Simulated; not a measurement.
# IrRu3: the cost of one run

Method: DFT PBE, scalar-relativistic, plane waves, PAW.

1 further run of the same task is left out (it didn't finish).

## 1. The system as given

Symmetry: Pm-3m, No. 221, cubic system. The conventional cell has a = 3.817 Å, b = 3.817 Å, c = 3.817 Å, α = 90.00°, β = 90.00°, γ = 90.00°. Around Ir (site symmetry m-3m) lie 12 Rh at 2.70 Å. Around Rh (site symmetry 4/mmm) lie 8 Rh at 2.70 Å and 4 Ir at 2.70 Å.

Coordinates:

```cif
data_structure
_symmetry_space_group_name_H-M 'P 1'
_symmetry_Int_Tables_number 1
_cell_length_a 3.8171
_cell_length_b 3.8171
_cell_length_c 3.8171
_cell_angle_alpha 90.000
_cell_angle_beta 90.000
_cell_angle_gamma 90.000
_cell_volume 55.61
loop_
_atom_site_label
_atom_site_type_symbol
_atom_site_fract_x
_atom_site_fract_y
_atom_site_fract_z
_atom_site_occupancy
Ir1 Ir 0.00000 0.00000 0.00000 1
Rh1 Rh 0.00000 0.50000 0.50000 1
Rh2 Rh 0.50000 0.00000 0.50000 1
Rh3 Rh 0.50000 0.50000 0.00000 1
```

The structure comes from the Materials Project (structure only).

## 2. One element swapped, cell strained: Rh → Ru, first probe

Against the listed cell: Ru takes all sites of Rh, and lengths are scaled by 1.013 as a first guess of the size; strain xx, yy, zz, yz, xz, xy = +1.4, +1.4, +1.4, +0.0, +0.0, +0.0 %.

input.yaml reads:

```yaml
crystal:
  lattice:
    - [3.9194163976, 0.0, 0.0]
    - [0.0, 3.9194163976, 0.0]
    - [0.0, 0.0, 3.9194163976]
  atoms:
    - { symbol: Ir, position: [0.0, 0.0, 0.0] }
    - { symbol: Ru, position: [0.0, 0.5, 0.5] }
    - { symbol: Ru, position: [0.5, 0.0, 0.5] }
    - { symbol: Ru, position: [0.5, 0.5, 0.0] }
basis:
  ecutwfc: 420
kpoints:
  mp_grid: { grid: [6, 6, 6] }
hamiltonian:
  xc: pbe
scf:
  occupations: { method: gaussian, width: 0.1 }
output:
  forces: true
  stress: true
  eigenvalues: true
```

Launch:

```
> dft run input.yaml --threads 1 --pin off --max-ram 1331MiB --backend cpu --events-out ev --progress --plain --runs-dir out
```

Q: Estimate wall time and peak memory on 1 thread of an x86-64 CPU, shared host.

About 3.2 s, with a peak of 0.48 GiB.
